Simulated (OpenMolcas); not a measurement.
# Ni⁴⁺ among point charges: CASSCF and CASPT2 levels and susceptibility, part 2 of 2

Aim: the splitting of the states of Ni⁴⁺ in the field of 6 point charges, its lowest levels with spin-orbit coupling and its magnetic susceptibility.

OpenMolcas 26.06; ANO-RCC-VTZP, DKH2, active space 6 electrons in 5 orbitals (3d), orbitals: per spin and parity. Surroundings: 6 point charges of -2 e arranged as an octahedron (Oh), 2.18 Å from the ion.

**7. CASPT2: IPEA 0.25, imaginary shift 0.1 (closed shells correlated: 3s 3p)**

File a.inp:

```
>>> COPY JOB001 $Project.JobIph
&CASPT2
Multistate=5 1 2 3 4 5
NoMult
Frozen=2 3
IPEA=0.25
Imaginary=0.1
MaxIter=60
WThr=0.0 0.3 0.05
PrWF=0.5
NoMix
>>> COPY JOB002 $Project.JobIph
&CASPT2
Multistate=45 1 2 3 4 5 6 7 8 9 10 11 12 13 14 15 16 17 18 19 20 21 22
23 24 25 26 27 28 29 30 31 32 33 34 35 36 37 38 39 40 41 42 43 44 45
NoMult
Frozen=2 3
IPEA=0.25
Imaginary=0.1
MaxIter=60
WThr=0.0 0.3 0.05
PrWF=0.5
NoMix
>>> COPY JOB003 $Project.JobIph
&CASPT2
Multistate=50 1 2 3 4 5 6 7 8 9 10 11 12 13 14 15 16 17 18 19 20 21 22
23 24 25 26 27 28 29 30 31 32 33 34 35 36 37 38 39 40 41 42 43 44 45 46
47 48 49 50
NoMult
Frozen=2 3
IPEA=0.25
Imaginary=0.1
MaxIter=60
WThr=0.0 0.3 0.05
PrWF=0.5
NoMix
```

The log of the run:

```text
Orbital specifications:
      -----------------------

      Symmetry species                           1   2
                                                ag  au
      Frozen orbitals                            2   3
      Inactive orbitals                          1   3
      Active orbitals                            5   0
      Secondary orbitals                        22  23
      Deleted orbitals                           0   0
      Number of basis functions                 30  29
Type of calculation                        SS-CASPT2
      Fock operator                              state-specific
      IPEA shift                                 0.25
      Real shift                                 0.00
      Imaginary shift                            0.10
      The input orbitals will be transformed to quasi-canonical
Reference energy:       -1526.7162819236
      E2 (Non-variational):      -0.4569663530
      Shift correction:          -0.0000455487
      E2 (Variational):          -0.4570119017
      Total energy:           -1527.1732938253
      Residual norm:              0.0000003845
      Reference weight:           0.96093
      Contributions to the CASPT2 correlation energy
      Active & Virtual Only:         -0.1241849934
      One Inactive Excited:          -0.2338476692
      Two Inactive Excited:          -0.0989336905
Reference energy:       -1526.7162819236
      E2 (Non-variational):      -0.4570023363
      Shift correction:          -0.0000455981
      E2 (Variational):          -0.4570479344
      Total energy:           -1527.1733298580
      Residual norm:              0.0000003880
      Reference weight:           0.96092
      Contributions to the CASPT2 correlation energy
      Active & Virtual Only:         -0.1242010120
      One Inactive Excited:          -0.2338685193
      Two Inactive Excited:          -0.0989328050
::    CASPT2 Root  1     Total energy:  -1527.17329383
::    CASPT2 Root  2     Total energy:  -1527.17332986
::    CASPT2 Root  3     Total energy:  -1527.17326874
::    CASPT2 Root  4     Total energy:  -1527.16733465
::    CASPT2 Root  5     Total energy:  -1527.16732241
Orbital specifications:
      -----------------------

      Symmetry species                           1   2
                                                ag  au
      Frozen orbitals                            2   3
      Inactive orbitals                          1   3
      Active orbitals                            5   0
      Secondary orbitals                        22  23
      Deleted orbitals                           0   0
      Number of basis functions                 30  29
Type of calculation                        SS-CASPT2
      Fock operator                              state-specific
      IPEA shift                                 0.25
      Real shift                                 0.00
      Imaginary shift                            0.10
      The input orbitals will be transformed to quasi-canonical
Reference energy:       -1526.5846329156
      E2 (Non-variational):      -0.4640071994
      Shift correction:          -0.0000446103
      E2 (Variational):          -0.4640518097
      Total energy:           -1527.0486847253
      Residual norm:              0.0000001313
      Reference weight:           0.96056
      Contributions to the CASPT2 correlation energy
      Active & Virtual Only:         -0.1257441786
      One Inactive Excited:          -0.2455630808
      Two Inactive Excited:          -0.0926999400
Reference energy:       -1526.5846329156
      E2 (Non-variational):      -0.4640015759
      Shift correction:          -0.0000446005
      E2 (Variational):          -0.4640461765
      Total energy:           -1527.0486790921
      Residual norm:              0.0000001312
      Reference weight:           0.96057
      Contributions to the CASPT2 correlation energy
      Active & Virtual Only:         -0.1257354006
      One Inactive Excited:          -0.2455753132
      Two Inactive Excited:          -0.0926908622
::    CASPT2 Root  1     Total energy:  -1527.04868473
::    CASPT2 Root  2     Total energy:  -1527.04867909
::    CASPT2 Root  3     Total energy:  -1527.04848872
::    CASPT2 Root  4     Total energy:  -1527.04743403
::    CASPT2 Root  5     Total energy:  -1527.04734658
::    CASPT2 Root  6     Total energy:  -1527.04736311
::    CASPT2 Root  7     Total energy:  -1527.04545631
::    CASPT2 Root  8     Total energy:  -1527.04546445
::    CASPT2 Root  9     Total energy:  -1527.04545686
::    CASPT2 Root 10     Total energy:  -1527.04460990
::    CASPT2 Root 11     Total energy:  -1527.04428858
::    CASPT2 Root 12     Total energy:  -1527.04790862
::    CASPT2 Root 13     Total energy:  -1527.04789435
::    CASPT2 Root 14     Total energy:  -1527.04791390
::    CASPT2 Root 15     Total energy:  -1527.03694875
::    CASPT2 Root 16     Total energy:  -1527.03692118
::    CASPT2 Root 17     Total energy:  -1527.03687350
::    CASPT2 Root 18     Total energy:  -1527.03662053
::    CASPT2 Root 19     Total energy:  -1527.03652991
::    CASPT2 Root 20     Total energy:  -1527.03696089
::    CASPT2 Root 21     Total energy:  -1527.03529917
::    CASPT2 Root 22     Total energy:  -1527.02154716
::    CASPT2 Root 23     Total energy:  -1527.02159007
::    CASPT2 Root 24     Total energy:  -1527.02158470
::    CASPT2 Root 25     Total energy:  -1527.01815803
::    CASPT2 Root 26     Total energy:  -1527.01798930
::    CASPT2 Root 27     Total energy:  -1527.01694423
::    CASPT2 Root 28     Total energy:  -1527.01626195
::    CASPT2 Root 29     Total energy:  -1527.01625756
::    CASPT2 Root 30     Total energy:  -1527.01573870
Orbital specifications:
      -----------------------

      Symmetry species                           1   2
                                                ag  au
      Frozen orbitals                            2   3
      Inactive orbitals                          1   3
      Active orbitals                            5   0
      Secondary orbitals                        22  23
      Deleted orbitals                           0   0
      Number of basis functions                 30  29
Type of calculation                        SS-CASPT2
      Fock operator                              state-specific
      IPEA shift                                 0.25
      Real shift                                 0.00
      Imaginary shift                            0.10
      The input orbitals will be transformed to quasi-canonical
Reference energy:       -1526.5211334170
      E2 (Non-variational):      -0.4621580039
      Shift correction:          -0.0000425331
      E2 (Variational):          -0.4622005370
      Total energy:           -1526.9833339540
      Residual norm:              0.0000000765
      Reference weight:           0.96137
      Contributions to the CASPT2 correlation energy
      Active & Virtual Only:         -0.1252820355
      One Inactive Excited:          -0.2456213023
      Two Inactive Excited:          -0.0912546660
Reference energy:       -1526.5192579211
      E2 (Non-variational):      -0.4642214058
      Shift correction:          -0.0000435492
      E2 (Variational):          -0.4642649550
      Total energy:           -1526.9835228760
      Residual norm:              0.0000000910
      Reference weight:           0.96093
      Contributions to the CASPT2 correlation energy
      Active & Virtual Only:         -0.1256586706
      One Inactive Excited:          -0.2484117880
      Two Inactive Excited:          -0.0901509472
::    CASPT2 Root  1     Total energy:  -1526.98333395
::    CASPT2 Root  2     Total energy:  -1526.98352288
::    CASPT2 Root  3     Total energy:  -1526.98401068
::    CASPT2 Root  4     Total energy:  -1526.98390999
::    CASPT2 Root  5     Total energy:  -1526.98369343
::    CASPT2 Root  6     Total energy:  -1526.98371391
::    CASPT2 Root  7     Total energy:  -1526.98367049
::    CASPT2 Root  8     Total energy:  -1526.98130874
::    CASPT2 Root  9     Total energy:  -1526.97996845
::    CASPT2 Root 10     Total energy:  -1526.98025773
::    CASPT2 Root 11     Total energy:  -1526.97965255
::    CASPT2 Root 12     Total energy:  -1526.97968530
::    CASPT2 Root 13     Total energy:  -1526.97951777
::    CASPT2 Root 14     Total energy:  -1526.98150379
::    CASPT2 Root 15     Total energy:  -1526.97897971
::    CASPT2 Root 16     Total energy:  -1526.97922352
::    CASPT2 Root 17     Total energy:  -1526.97897847
::    CASPT2 Root 18     Total energy:  -1526.97860100
::    CASPT2 Root 19     Total energy:  -1526.97840303
::    CASPT2 Root 20     Total energy:  -1526.97241770
::    CASPT2 Root 21     Total energy:  -1526.97234696
::    CASPT2 Root 22     Total energy:  -1526.97240279
::    CASPT2 Root 23     Total energy:  -1526.95332882
::    CASPT2 Root 24     Total energy:  -1526.94983793
::    CASPT2 Root 25     Total energy:  -1526.94993311
::    CASPT2 Root 26     Total energy:  -1526.94984656
::    CASPT2 Root 27     Total energy:  -1526.94426074
::    CASPT2 Root 28     Total energy:  -1526.94428996
::    CASPT2 Root 29     Total energy:  -1526.90727793
::    CASPT2 Root 30     Total energy:  -1526.90544899
```

This run took 7.5 s in all on 1 thread of Intel Xeon 6975P-C (Granite Rapids), shared host.

SS-CASPT2: lowest energy less the reference's lowest, -0.4570 hartree; reference weights 0.950 to 0.961.

States without spin-orbit coupling:

```csv
state,degeneracy,E (cm-1),free-ion L (%)
5T2,3,0,D (100)
5E,2,1310,D (100)
3T1,3,27364,H (97)
3T1,3,27520,P (81)
3T2,3,27635,H (99)
3T1,3,28057,H (96)
3E,2,28279,H (100)
3T2,3,29933,F (97)
3T1,3,29979,F (79)
3A2,1,30287,F (100)
3T2,3,33299,G (98)
3E,2,34068,G (100)
3T1,3,34416,G (97)
3A1,1,34580,G (100)
1T1,3,41587,I (93)
1T2,3,41613,I (99)
1A1,1,41692,I (86)
3T2,3,42000,D (100)
1A1,1,42094,G (84)
1A2,1,42137,I (100)
1E,2,42399,I (92)
1T2,3,42508,I (98)
3E,2,42578,D (100)
1T1,3,42630,G (93)
```

With spin-orbit coupling:

```csv
E (cm-1),Degeneracy,Label,2S+1
0,3,T2,5
200,2,E,5
260,3,T1,5
440,1,A1,5
860,3,T1,5
1030,3,T2,5
2030,1,A2,5
2180,3,T2,5
2290,2,E,5
2460,3,T1,5
2600,1,A1,5
27170,3,T2,3
27170,2,E,3
27720,2,E,3
27760,3,T2,3
27940,1,A2,3
28080,3,T1,3
28130,1,A1,3
28140,3,T2,3
28320,3,T1,3
28460,1,A1,3
28510,2,E,3
28550,3,T1,3
28570,3,T2,3
```

Powder χT (cm³ K/mol): 3.59 at 2 K, 3.62 at 5 K, 3.68 at 10 K, 3.80 at 20 K, 4.14 at 50 K, 4.60 at 100 K, 4.86 at 150 K, 5.00 at 200 K, 5.07 at 250 K, 5.10 at 300 K.

**8. The methods side by side**

A. CASSCF
B. SS-CASPT2, IPEA 0.25, imaginary shift 0.1 (closed shells correlated: 3s 3p)

```csv
method,ground state,first state of that spin (cm-1),first gap with spin-orbit (cm-1),χT at 300 K
A,5T2,5E 1120,185.3,5.19
B,5T2,5E 1310,203.7,5.10
```

**9. What came out**

The summary covers parts 1 to 2.

```
                                            quantity                                                                        value
                                              method  SS-CASPT2, IPEA 0.25, imaginary shift 0.1 (closed shells correlated: 3s 3p)
                              spin-free ground state                                              5T2, 3-fold in its orbital part
first state of the same spin within the active space                                                              5E at 1310 cm⁻¹
                                        lowest level                                                                    3-fold T2
                                          next level                                                                   203.7 cm⁻¹
                                         χT at 300 K                                                               5.10 cm³ K/mol
                           effective moment at 300 K                                                                      6.39 μB
```

Cost by method:

```csv
method,time of its own steps,time with the reference
A. CASSCF,17 s,17 s
"B. SS-CASPT2, IPEA 0.25, imaginary shift 0.1, +3s 3p",7.5 s,24 s
```

Times are of one thread on a shared host.

In words: The spin-free ground state (5T2) comes to 100 % from free-ion D terms and keeps the highest spin of the shell. χT at 300 K is 5.10, against 3.01 cm³ K/mol for the spin alone, so orbital moment adds to it. An active space of the d shell alone favours high spin; real ions in strong fields can be low spin. CASPT2 does not keep the components of a term degenerate, and the means are used. The field of point charges can differ much from that of real complexes. With metal d orbitals alone active, the gaps between spin states are rough; where two lie within a few thousand cm-1, their order is open. This is an electrostatic model: the charges have no orbitals.
